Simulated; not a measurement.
# CoIr: the effect of target pressure

Crystal: CoIr.

```
Ir Co
1.0
     2.67464    0.00000    0.00000
    -1.33732    2.31631    0.00000
     0.00000    0.00000    4.10252
Ir Co
1 1
Direct
  0.66667 0.33333 0.50000
  0.00000 0.00000 0.00000
```

The cell comes from a database or a generator and needn't be the stable form of this composition.

Alike in all runs:

- Program: an electronic-structure code
- Task: relaxation of cell and atoms
- Functional: PBEsol
- Potentials or basis: all-electron LAPW, scalar-relativistic
- Basis error allowed: 0.001 eV/atom
- k mesh: 11 × 11 × 7
- Occupations: fermi-dirac, width 0.05 eV
- Spin: collinear spin, ferromagnetic start
- Starting moments: [0.6, 2.0] μB

Each run relaxes the cell or the atoms first.

```csv
target pressure,relaxed volume (Å³/atom),moment (μB)
0 GPa,12.48,1.75
5 GPa,12.24,1.57
10 GPa,?,?
20 GPa,11.70,1.21
30 GPa,11.41,1.08
```

Problem. What does the run with target pressure 10 GPa give?

Solution. Relaxed volume 12.04 Å³/atom; moment 1.42 μB.

Worked out: In Murnaghan's law V^(-B') rises as a straight line in P. The other rows fit best with B' = 6.4, V0 = 12.48 Å³/atom and B0 = 249 GPa, which gives 12.04 Å³/atom at 10 GPa, against the run's 12.04. A parabola through the other rows of the moment, of slope -0.027 μB per GPa there, gives 1.43 μB, against the run's 1.42.

Time and hardware: 5 timed runs behind this (PBEsol cell relaxation; inputs of 2 atoms) took 3.7 to 4.7 min of wall time each (median 4.5 min), on 2 threads of Arm Neoverse V2. Launch command: `dft run input.yaml --threads 2 --pin off --max-ram 6144MiB --backend cpu --events-out ev --progress --plain --runs-dir out`. The hosts were shared with other jobs. The program was a development build.
